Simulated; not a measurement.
# H₂ on a Cu(111) slab cut from the Fm-3m phase: bond length against height over the surface, part 2 of 4

Aim: map the energy of H₂ on a Cu(111) slab cut from the Fm-3m phase (12 atoms of substrate and one adsorbate in a 2 × 2 cell) over two coordinates, and find its wells, ridges and stiffness.

DFT PBE, scalar-relativistic, plane waves, PAW. Earlier steps stand in the parts before.

### Step 6. The run at (1.181 Å, 3.60 Å)

Contents of input.yaml:

```yaml
crystal:
  lattice:
    - [5.1332392708, 0.0, 0.0]
    - [-2.5666196354, 4.4455156122, 0.0]
    - [0.0, 0.0, 22.123628185]
  atoms:
    - { symbol: Cu, position: [0.3333333333, 0.1666666667, 0.1808021707] }
    - { symbol: Cu, position: [0.3333333333, 0.6666666667, 0.1808021707] }
    - { symbol: Cu, position: [0.8333333333, 0.1666666667, 0.1808021707] }
    - { symbol: Cu, position: [0.8333333333, 0.6666666667, 0.1808021707] }
    - { symbol: Cu, position: [0.1666666667, 0.3333333333, 0.2739941019] }
    - { symbol: Cu, position: [0.1666666667, 0.8333333333, 0.2739941019] }
    - { symbol: Cu, position: [0.6666666667, 0.3333333333, 0.2739941019] }
    - { symbol: Cu, position: [0.6666666667, 0.8333333333, 0.2739941019] }
    - { symbol: Cu, position: [0.0, 0.0, 0.3671924025] }
    - { symbol: Cu, position: [0.0, 0.5, 0.3671924025] }
    - { symbol: Cu, position: [0.5, 0.0, 0.3671924025] }
    - { symbol: Cu, position: [0.5, 0.5, 0.3671924025] }
    - { symbol: H, position: [0.2182987579, 0.1666666667, 0.5299143561] }
    - { symbol: H, position: [0.4483679087, 0.1666666667, 0.5299143561] }
basis:
  ecutwfc: 420
kpoints:
  mp_grid: { grid: [6, 6, 1] }
hamiltonian:
  xc: pbe
scf:
  occupations: { method: gaussian, width: 0.1 }
output:
  forces: true
  eigenvalues: true
efield:
  axis: 3
  dipole_correction: true
  ramp_width: 0.04
```

Started as:

```sh
> dft run input.yaml --threads 4 --pin off --max-ram 12288MiB --backend cpu --events-out ev --progress --plain --runs-dir out
```

What it wrote:

```text
Warning: RAYON_NUM_THREADS=4 ignored (pool sized by the plan → 4); use --threads N
Engine: dft, x86_64-unknown-linux-gnu
Pseudopotentials: kind: paw
Pseudopotential: Cu, paw, valence charge 19, recommended cutoff 420 eV (normal), Cu.paw
Pseudopotential: H, paw, valence charge 1, recommended cutoff 420 eV (normal), H.paw
Functional definition: PBE
  parameter kappa = 0.804
  parameter beta = 0.06672455060314922
  exchange = pbe_x(kappa = kappa, mu = beta*pi^2/3)
  correlation = pbe_c(beta = beta)
Crystal: 14 atoms, lattice volume = 504.859 Å³
Basis set: ecut = 420 eV, 9907 PW (Γ), exchange–correlation on 72×72×300 points (8 copies of the dense FFT grid, shifted against one another)
Bands: 138, of which v1, the nominal top of the filled ones, is band 115 counted from 1 (114 counted from 0)
Symmetry: 2 space group operations
Space group: Cm (ITA 8), of the structure as read, at distance tolerance 8.0e-5 Å
k-points: 13 of 36 (time reversal used)
Non-local potential: Cu, projectors of the file, l = 0: 3, l = 1: 2, l = 2: 3, l = 3: 1
Non-local potential: H, projectors of the file, l = 0: 2, l = 1: 1
PAW form: soft (Blöchl's): semilocal exchange-correlation on the pseudo side does not see the compensation charge
PAW one-centre angular grid: Cu, 590 points (default); XC on 64 Gauss nodes
PAW one-centre angular grid: H, 110 points (default); XC on 64 Gauss nodes
Initial density: superposition of atomic densities (neutral atoms: chi_scale 0, normalization atom), corrected by the library's trained network
Initial wavefunctions: pseudopotential atomic-orbital guess
Functional: x = pbe(κ = 0.804, μ = 0.2195149727645171), c = pbe(β = 0.06672455060314922)
SCF iter   1: F=—  HF=-79528.435883 eV  |F-HF|=—  |Δ(HF+E_count)|=         —  Δρ=2.07e-3  dr2=6.16e-2  ethr=1.77e-3  p=-0.073 e·Å  D=-2.61e-2 V/Å  ΔV_dip=0.58 eV  dr2_dipole=2.77e-2  V_vac-E_F(+/−)=5.36/4.78 eV  ⟨swp⟩=8.1  Hψ=7820  notcnv=0  defer=59
efield: sawtooth ramp at fractional position 0.8354 (placed from the atoms, in the widest stretch of the axis that holds none; the zero of the levels goes with the place), width 0.0400; the density the first Hamiltonian is built on has a dipole p = -0.073 e·Å; the dipole correction subtracts the counter field D = -2.61e-2 V/Å, which shifts the + side's vacuum level by +0.58 eV against the − side's; the planar-averaged density in the ramp window peaks in size at 6.3e-5 e/Å³
preconditioner: auto → LDOS  [metal: Δε(μ)=0.001 eV  Ē_g=7.603 eV  σ=0.100 eV  W_gap=0.01  n_scr=94 (ndim 8)  ℏωp=19.1 eV  f_vac=0.641  D(μ)=14.45/eV (n_scr^D=94)  β→1.0]
SCF iter   2: F=—  HF=-79528.450432 eV  |F-HF|=—  |Δ(HF+E_count)|=   1.45e-2  Δρ=4.15e-3  dr2=5.83e-2  ethr=2.68e-5  p=-0.007 e·Å  D=-2.33e-3 V/Å  ΔV_dip=0.05 eV  dr2_dipole=1.48e-3  V_vac-E_F(+/−)=4.79/4.74 eV  ⟨swp⟩=2.5  Hψ=3588  notcnv=0  defer=182
SCF iter   3: F=—  HF=-79528.447930 eV  |F-HF|=—  |Δ(HF+E_count)|=   2.50e-3  Δρ=2.99e-3  dr2=2.85e-2  ethr=2.54e-5  p=-0.009 e·Å  D=-3.22e-3 V/Å  ΔV_dip=0.07 eV  dr2_dipole=2.71e-3  V_vac-E_F(+/−)=4.81/4.74 eV  ⟨swp⟩=2.0  Hψ=3172  notcnv=0  defer=182
SCF iter   4: F=—  HF=-79528.441974 eV  |F-HF|=—  |Δ(HF+E_count)|=   5.96e-3  Δρ=4.77e-4  dr2=5.26e-3  ethr=1.24e-5  p=-0.001 e·Å  D=-5.30e-4 V/Å  ΔV_dip=0.01 eV  dr2_dipole=1.45e-3  V_vac-E_F(+/−)=4.73/4.72 eV  ⟨swp⟩=2.0  Hψ=2412  notcnv=0  defer=182
SCF iter   5: F=—  HF=-79528.441842 eV  |F-HF|=—  |Δ(HF+E_count)|=   1.31e-4  Δρ=7.44e-4  dr2=3.58e-3  ethr=2.29e-6  p=0.004 e·Å  D=1.52e-3 V/Å  ΔV_dip=-0.03 eV  dr2_dipole=4.72e-4  V_vac-E_F(+/−)=4.69/4.73 eV  ⟨swp⟩=2.0  Hψ=2673  notcnv=0  defer=166
SCF iter   6: F=—  HF=-79528.441664 eV  |F-HF|=—  |Δ(HF+E_count)|=   1.78e-4  Δρ=2.72e-4  dr2=1.28e-3  ethr=1.55e-6  p=0.008 e·Å  D=2.70e-3 V/Å  ΔV_dip=-0.06 eV  dr2_dipole=1.66e-4  V_vac-E_F(+/−)=4.67/4.73 eV  ⟨swp⟩=1.5  Hψ=2065  notcnv=0  defer=164
SCF iter   7: F=—  HF=-79528.441704 eV  |F-HF|=—  |Δ(HF+E_count)|=   4.04e-5  Δρ=2.41e-4  dr2=4.95e-4  ethr=5.57e-7  p=0.007 e·Å  D=2.60e-3 V/Å  ΔV_dip=-0.06 eV  dr2_dipole=5.82e-5  V_vac-E_F(+/−)=4.67/4.73 eV  ⟨swp⟩=1.8  Hψ=1742  notcnv=0  defer=164
SCF iter   8: F=—  HF=-79528.441688 eV  |F-HF|=—  |Δ(HF+E_count)|=   1.65e-5  Δρ=8.79e-5  dr2=4.65e-5  ethr=2.15e-7  p=0.008 e·Å  D=2.71e-3 V/Å  ΔV_dip=-0.06 eV  dr2_dipole=1.80e-6  V_vac-E_F(+/−)=4.67/4.73 eV  ⟨swp⟩=1.8  Hψ=1991  notcnv=0  defer=164
SCF iter   9: F=—  HF=-79528.441466 eV  |F-HF|=—  |Δ(HF+E_count)|=   2.21e-4  Δρ=8.42e-5  dr2=3.10e-5  ethr=2.02e-8  p=0.007 e·Å  D=2.61e-3 V/Å  ΔV_dip=-0.06 eV  dr2_dipole=5.91e-7  V_vac-E_F(+/−)=4.68/4.73 eV  ⟨swp⟩=2.0  Hψ=2460  notcnv=0  defer=164
SCF iter  10: F=—  HF=-79528.441466 eV  |F-HF|=—  |Δ(HF+E_count)|=   6.86e-7  Δρ=1.78e-5  dr2=3.20e-6  ethr=1.35e-8  p=0.007 e·Å  D=2.47e-3 V/Å  ΔV_dip=-0.05 eV  dr2_dipole=2.42e-7  V_vac-E_F(+/−)=4.68/4.73 eV  ⟨swp⟩=2.0  Hψ=2335  notcnv=0  defer=164
SCF iter  11: F=—  HF=-79528.441467 eV  |F-HF|=—  |Δ(HF+E_count)|=   1.49e-6  Δρ=1.65e-5  dr2=2.02e-6  ethr=1.39e-9  p=0.007 e·Å  D=2.43e-3 V/Å  ΔV_dip=-0.05 eV  dr2_dipole=1.23e-7  V_vac-E_F(+/−)=4.68/4.73 eV  ⟨swp⟩=2.2  Hψ=2459  notcnv=0  defer=164
SCF iter  12: F=—  HF=-79528.441467 eV  |F-HF|=—  |Δ(HF+E_count)|=   3.38e-7  Δρ=9.94e-6  dr2=8.04e-7  ethr=8.78e-10  p=0.007 e·Å  D=2.41e-3 V/Å  ΔV_dip=-0.05 eV  dr2_dipole=5.86e-8  V_vac-E_F(+/−)=4.68/4.73 eV  ⟨swp⟩=2.0  Hψ=2311  notcnv=0  defer=164
SCF iter  13: F=—  HF=-79528.441467 eV  |F-HF|=—  |Δ(HF+E_count)|=   1.83e-8  Δρ=5.94e-6  dr2=3.11e-7  ethr=3.49e-10  p=0.007 e·Å  D=2.40e-3 V/Å  ΔV_dip=-0.05 eV  dr2_dipole=2.05e-8  V_vac-E_F(+/−)=4.68/4.73 eV  ⟨swp⟩=1.5  Hψ=1742  notcnv=0  defer=164
SCF iter  14: F=-79528.441468 eV  HF=-79528.441467 eV  |F-HF|=1.24e-7  |Δ(HF+E_count)|=   1.87e-8  Δρ=2.01e-6  dr2=6.04e-8  ethr=4.35e-11  p=0.007 e·Å  D=2.39e-3 V/Å  ΔV_dip=-0.05 eV  dr2_dipole=1.33e-8  V_vac-E_F(+/−)=4.68/4.73 eV  ⟨swp⟩=14.2  Hψ=9458  notcnv=0
SCF 1 converged in 14 iterations: F = -79528.441468 eV  dr2 = 6.04e-8
SCF converged after 14 iterations
Free energy (F): -79528.441468 eV
Harris-Foulkes:  -79528.441467 eV  (|F-HF|=1.24e-7)
Internal energy: -79528.367022 eV  (E = F + TS)
E sigma→0 (E₀):  -79528.404245 eV
Entropy (-TS):   -0.074446 eV (-5.318 meV/atom)
Fermi energy:    1.460006 eV
Dipole field:    D = 0.002492 V/Å  (p = 0.006953 e·Å, saw-weighted, corrected)
Work function:   Φ+ = 4.6795 eV   Φ− = 4.7347 eV
Levels:          The Fermi level and band energies are counted from a zero that moves with the ramp; work functions are not
--- Per-component energies (eV) ---
  E_band       = -7751.641177
  E_kinetic    = 3615.044634
  E_local      = -455308.157611  (includes V_loc(G=0)·N_el)
  E_nonlocal   = 4697.896513
  E_hartree    = 223045.358723
  E_xc         = -1080.505295
  E_vxc        = -1393.336680  (∫ρ·V_xc dr)
  E_paw        = -19972.311371  (= ΣΔE_a)
  E_vpaw       = -5454.739019  (= ΣTr[D̂ρ^β])
  E_aug_tail   = 0.001462  (compensation charges beyond the density's cutoff)
  E_efield     = 0.000009  (sawtooth field / dipole correction)
  E_vefield    = 1.003541  (∫n·V_field dr)
  E_ewald      = 165474.305914
  E_smearing   = -0.074446  (= −TS)
  E_closure    = 0.000000  (closes the sum)
  Σ components = -79528.441468   (vs F -79528.441468, Δ=0.00e0)
--- Forces (eV/Å), atoms counted from 1 ---
  atom   1  Cu     0.00000000    -0.00023655    -0.00933648
  atom   2  Cu     0.00012275     0.00015069    -0.00495373
  atom   3  Cu     0.00000000    -0.00043112    -0.00300503
  atom   4  Cu    -0.00012275     0.00015069    -0.00495373
  atom   5  Cu     0.00298566    -0.00055600     0.00033283
  atom   6  Cu     0.00000000     0.00247661     0.00030834
  atom   7  Cu    -0.00298566    -0.00055600     0.00033283
  atom   8  Cu     0.00000000    -0.00093405    -0.00081700
  atom   9  Cu    -0.00356291    -0.00021550     0.00534182
  atom  10  Cu     0.00000000    -0.00220222     0.00196812
  atom  11  Cu     0.00356291    -0.00021550     0.00534182
  atom  12  Cu     0.00000000     0.00192888     0.00668979
  atom  13  H      4.64531989     0.00032027     0.00131648
  atom  14  H     -4.64531989     0.00032027     0.00131648
  max |Σ_I F_I| component: 1.17e-4 eV/Å
--- Band table (eV; the first three rows and the last of 13) ---
  k-point 0: bands = ["-111.0811", "-111.0734", "-111.0725", "-111.0707", "-110.7982", "-110.7937", "-110.7902", "-110.7897", "-110.7887", "-110.7853", "-110.7851", "-110.7850", "-68.4949", "-68.4946", "-68.4941", "-68.4589", "-68.4481", "-68.4471", "-68.4451", "-68.4360", "-68.4349", "-68.4345", "-68.4152", "-68.4151", "-68.2232", "-68.2230", "-68.2228", "-68.2185", "-68.2183", "-68.2182", "-68.1663", "-68.1653", "-68.1652", "-68.1616", "-68.1616", "-68.1614", "-68.1460", "-68.1460", "-68.1446", "-68.1421", "-68.1418", "-68.1372", "-68.1369", "-68.1362", "-68.1349", "-68.1308", "-68.1306", "-68.1302", "-7.1676", "-5.1423", "-3.6502", "-3.2423", "-3.2419", "-3.2418", "-3.0131", "-3.0127", "-3.0124", "-2.8702", "-2.6198", "-2.6196", "-2.6192", "-2.5387", "-2.5386", "-2.5386", "-1.9024", "-1.9022", "-1.9019", "-1.5076", "-1.5076", "-1.5073", "-1.4591", "-1.4591", "-1.4418", "-1.3673", "-1.2681", "-1.2673", "-1.2670", "-1.2361", "-1.2360", "-1.0878", "-1.0878", "-1.0290", "-1.0286", "-1.0278", "-0.5940", "-0.5940", "-0.5660", "-0.5657", "-0.5647", "-0.5469", "-0.5463", "-0.5463", "-0.3009", "-0.3007", "-0.1490", "-0.1485", "-0.1482", "-0.0876", "-0.0870", "-0.0865", "-0.0634", "-0.0634", "-0.0631", "-0.0626", "-0.0624", "0.0190", "0.1718", "0.1721", "0.1722", "0.1864", "0.1867", "0.1867", "1.4861", "1.5011", "1.5019", "1.5038", "2.6203", "2.6205", "2.6217", "3.0426", "3.0429", "3.0436", "4.9516", "5.7605", "5.8959", "5.9400", "5.9562", "5.9723", "6.7241", "7.0605", "7.0963", "7.1213", "7.4680", "7.8671", "7.9010", "7.9595", "8.0340", "9.8575"]
  k-point 1: bands = ["-111.0806", "-111.0738", "-111.0725", "-111.0709", "-110.7976", "-110.7931", "-110.7902", "-110.7902", "-110.7887", "-110.7858", "-110.7851", "-110.7851", "-68.4917", "-68.4917", "-68.4891", "-68.4581", "-68.4486", "-68.4471", "-68.4453", "-68.4383", "-68.4379", "-68.4337", "-68.4204", "-68.4165", "-68.2203", "-68.2199", "-68.2179", "-68.2155", "-68.2155", "-68.2134", "-68.1689", "-68.1680", "-68.1645", "-68.1644", "-68.1642", "-68.1601", "-68.1512", "-68.1473", "-68.1473", "-68.1439", "-68.1432", "-68.1370", "-68.1369", "-68.1364", "-68.1349", "-68.1312", "-68.1306", "-68.1304", "-6.9488", "-4.9374", "-3.4880", "-3.4524", "-3.1905", "-3.1903", "-3.0183", "-2.9420", "-2.9418", "-2.8470", "-2.6254", "-2.5776", "-2.5775", "-2.4318", "-2.4209", "-2.4208", "-1.8983", "-1.8983", "-1.8848", "-1.5850", "-1.4771", "-1.4692", "-1.4690", "-1.4557", "-1.4328", "-1.3858", "-1.3761", "-1.3755", "-1.2439", "-1.1975", "-1.1871", "-1.1294", "-1.1176", "-1.0736", "-1.0730", "-1.0119", "-0.6946", "-0.6943", "-0.6613", "-0.6537", "-0.6116", "-0.5602", "-0.5595", "-0.5498", "-0.5222", "-0.3024", "-0.2859", "-0.2731", "-0.2728", "-0.2071", "-0.1928", "-0.1800", "-0.1795", "-0.1229", "-0.1223", "-0.0903", "-0.0614", "-0.0289", "-0.0281", "0.0738", "0.0741", "0.0829", "0.1055", "0.4036", "0.4076", "1.4519", "1.4650", "1.4658", "1.9787", "2.5346", "2.5373", "3.8054", "3.8120", "3.8511", "4.9125", "5.9046", "6.0937", "6.2490", "6.2556", "6.3600", "6.7827", "7.0028", "7.0367", "7.4132", "7.6234", "8.0680", "8.2740", "8.5008", "8.5585", "9.6459"]
  k-point 2: bands = ["-111.0790", "-111.0750", "-111.0725", "-111.0712", "-110.7961", "-110.7917", "-110.7916", "-110.7902", "-110.7888", "-110.7873", "-110.7851", "-110.7851", "-68.4846", "-68.4845", "-68.4748", "-68.4559", "-68.4503", "-68.4470", "-68.4457", "-68.4454", "-68.4450", "-68.4350", "-68.4301", "-68.4202", "-68.2136", "-68.2129", "-68.2088", "-68.2087", "-68.2038", "-68.1996", "-68.1758", "-68.1748", "-68.1714", "-68.1713", "-68.1653", "-68.1614", "-68.1607", "-68.1565", "-68.1509", "-68.1467", "-68.1422", "-68.1378", "-68.1368", "-68.1357", "-68.1348", "-68.1325", "-68.1307", "-68.1305", "-6.3113", "-4.3628", "-4.2218", "-3.1248", "-3.0637", "-3.0583", "-3.0583", "-2.7990", "-2.7680", "-2.7671", "-2.5560", "-2.4402", "-2.4402", "-2.2285", "-2.1726", "-2.1725", "-1.8829", "-1.8828", "-1.8643", "-1.8063", "-1.6640", "-1.6635", "-1.6535", "-1.4772", "-1.4645", "-1.3403", "-1.3400", "-1.2602", "-1.2303", "-1.1997", "-1.1994", "-1.1948", "-1.1828", "-1.1383", "-1.0828", "-0.9354", "-0.9251", "-0.9246", "-0.8730", "-0.8051", "-0.8047", "-0.7997", "-0.7135", "-0.7112", "-0.6502", "-0.6494", "-0.6217", "-0.6022", "-0.4219", "-0.4214", "-0.3826", "-0.3459", "-0.3422", "-0.3157", "-0.2861", "-0.2854", "-0.1954", "-0.1623", "-0.0791", "-0.0780", "-0.0558", "-0.0179", "0.0204", "0.0209", "0.2649", "1.0262", "1.4597", "1.4603", "2.5934", "2.5990", "2.8704", "3.0361", "4.6284", "4.8273", "5.0375", "5.8340", "6.3518", "6.6786", "6.7463", "6.7550", "7.1009", "7.9487", "8.0549", "8.1019", "8.3499", "8.6632", "8.7339", "8.9042", "9.0874", "9.2504"]
  k-point 12: bands = ["-111.0779", "-111.0752", "-111.0738", "-111.0708", "-110.7947", "-110.7927", "-110.7907", "-110.7902", "-110.7886", "-110.7881", "-110.7865", "-110.7844", "-68.4806", "-68.4748", "-68.4659", "-68.4583", "-68.4542", "-68.4507", "-68.4487", "-68.4468", "-68.4450", "-68.4391", "-68.4301", "-68.4241", "-68.2095", "-68.2053", "-68.2039", "-68.1995", "-68.1950", "-68.1908", "-68.1879", "-68.1837", "-68.1765", "-68.1724", "-68.1695", "-68.1654", "-68.1606", "-68.1566", "-68.1549", "-68.1510", "-68.1408", "-68.1389", "-68.1367", "-68.1351", "-68.1346", "-68.1331", "-68.1319", "-68.1299", "-5.7046", "-4.6314", "-3.8595", "-3.7493", "-3.2091", "-2.8584", "-2.7653", "-2.6925", "-2.6089", "-2.5287", "-2.4562", "-2.3315", "-2.3231", "-2.1646", "-2.0890", "-2.0466", "-1.9517", "-1.9400", "-1.9258", "-1.8600", "-1.7831", "-1.6903", "-1.6647", "-1.5332", "-1.5212", "-1.3990", "-1.3597", "-1.3096", "-1.2942", "-1.2882", "-1.2844", "-1.2641", "-1.2012", "-1.1923", "-1.1364", "-1.0801", "-1.0679", "-1.0378", "-1.0104", "-0.9880", "-0.9820", "-0.9097", "-0.7362", "-0.7294", "-0.6842", "-0.6417", "-0.5952", "-0.5902", "-0.5713", "-0.5083", "-0.4996", "-0.4043", "-0.3896", "-0.3616", "-0.2538", "-0.2286", "-0.1705", "-0.1640", "-0.1407", "-0.0898", "-0.0826", "-0.0681", "-0.0514", "-0.0445", "0.1845", "0.4435", "1.1233", "1.5165", "2.4523", "3.0956", "3.4923", "3.6734", "4.2160", "4.4531", "5.4092", "5.4363", "6.6378", "7.1523", "7.2434", "7.4350", "7.6208", "7.7940", "8.1649", "8.3936", "8.4306", "8.7861", "8.9753", "9.2193", "9.6399", "9.7454"]
```

Run time: 14 s. Hardware: 4 threads of INTEL XEON PLATINUM 8581C at 2.30GHz (Emerald Rapids), shared host; peak memory 1.8 GiB.

This gives work function 4.68 eV (top face), 4.73 eV (bottom face); dipole along +c 0.007 e·Å per cell.

### Step 7. Point (1.495 Å, 2.05 Å)

Edit input.yaml of step 6 so:

```diff
@@ -18,4 +18,4 @@
     - { symbol: Cu, position: [0.5, 0.5, 0.3671924025] }
-    - { symbol: H, position: [0.2182987579, 0.1666666667, 0.5299143561] }
-    - { symbol: H, position: [0.4483679087, 0.1666666667, 0.5299143561] }
+    - { symbol: H, position: [0.1877137819, 0.1666666667, 0.459853515] }
+    - { symbol: H, position: [0.4789528848, 0.1666666667, 0.459853515] }
 basis:
```

Started as:

```sh
> dft run input.yaml --threads 4 --pin off --max-ram 12288MiB --backend cpu --events-out ev --progress --plain --runs-dir out
```

What it wrote (excerpt; [...] marks lines left out):

```text
[...]
SCF converged after 13 iterations
Free energy (F): -79527.706324 eV
[...]
E sigma→0 (E₀):  -79527.670672 eV
Entropy (-TS):   -0.071303 eV (-5.093 meV/atom)
Fermi energy:    1.273074 eV
Dipole field:    D = -0.006140 V/Å  (p = -0.017129 e·Å, saw-weighted, corrected)
Work function:   Φ+ = 5.0223 eV   Φ− = 4.8865 eV
[...]
  atom   2  Cu    -0.00602044    -0.01077538    -0.04575183
  atom   3  Cu     0.00000000     0.00543528     0.01021253
  atom   4  Cu     0.00602044    -0.01077538    -0.04575183
  atom   5  Cu     0.05662962    -0.00939106    -0.01258840
  atom   6  Cu     0.00000000     0.04036675     0.04057311
  atom   7  Cu    -0.05662962    -0.00939106    -0.01258840
  atom   8  Cu     0.00000000    -0.01729986     0.08898732
[...]
--- Band table (eV; the first three rows and the last of 13) ---
[...]
```

Run time: 14 s. Hardware: 4 threads of INTEL XEON PLATINUM 8581C at 2.30GHz (Emerald Rapids), shared host; peak memory 1.8 GiB.

This gives work function 5.02 eV (top face), 4.89 eV (bottom face); dipole along +c -0.017 e·Å per cell.

### Step 8. Point (2.650 Å, 1.73 Å)

Edit input.yaml of step 7 so:

```diff
@@ -18,4 +18,4 @@
     - { symbol: Cu, position: [0.5, 0.5, 0.3671924025] }
-    - { symbol: H, position: [0.1877137819, 0.1666666667, 0.459853515] }
-    - { symbol: H, position: [0.4789528848, 0.1666666667, 0.459853515] }
+    - { symbol: H, position: [0.0752117204, 0.1666666667, 0.4453893413] }
+    - { symbol: H, position: [0.5914549462, 0.1666666667, 0.4453893413] }
 basis:
```

Started as:

```sh
> dft run input.yaml --threads 4 --pin off --max-ram 12288MiB --backend cpu --events-out ev --progress --plain --runs-dir out
```

What it wrote (excerpt; [...] marks lines left out):

```text
[...]
SCF converged after 12 iterations
Free energy (F): -79528.347993 eV
[...]
E sigma→0 (E₀):  -79528.328136 eV
Entropy (-TS):   -0.039714 eV (-2.837 meV/atom)
Fermi energy:    1.074150 eV
Dipole field:    D = -0.033435 V/Å  (p = -0.093284 e·Å, saw-weighted, corrected)
Work function:   Φ+ = 5.5522 eV   Φ− = 4.8125 eV
[...]
  atom   2  Cu     0.00092808    -0.03974966    -0.10577310
  atom   3  Cu     0.00000000     0.02940943    -0.02102040
  atom   4  Cu    -0.00092808    -0.03974966    -0.10577310
  atom   5  Cu    -0.00107362     0.02353371    -0.08367316
  atom   6  Cu     0.00000000    -0.02615848     0.16084491
  atom   7  Cu     0.00107362     0.02353371    -0.08367316
  atom   8  Cu     0.00000000    -0.02430549     0.14790027
[...]
--- Band table (eV; the first three rows and the last of 13) ---
[...]
```

It took 13 s on 4 threads of INTEL XEON PLATINUM 8581C at 2.30GHz (Emerald Rapids), shared host; peak memory 1.8 GiB.

From the log: work function 5.55 eV (top face), 4.81 eV (bottom face); dipole along +c -0.093 e·Å per cell.

(Continued in part 3 of 4.)
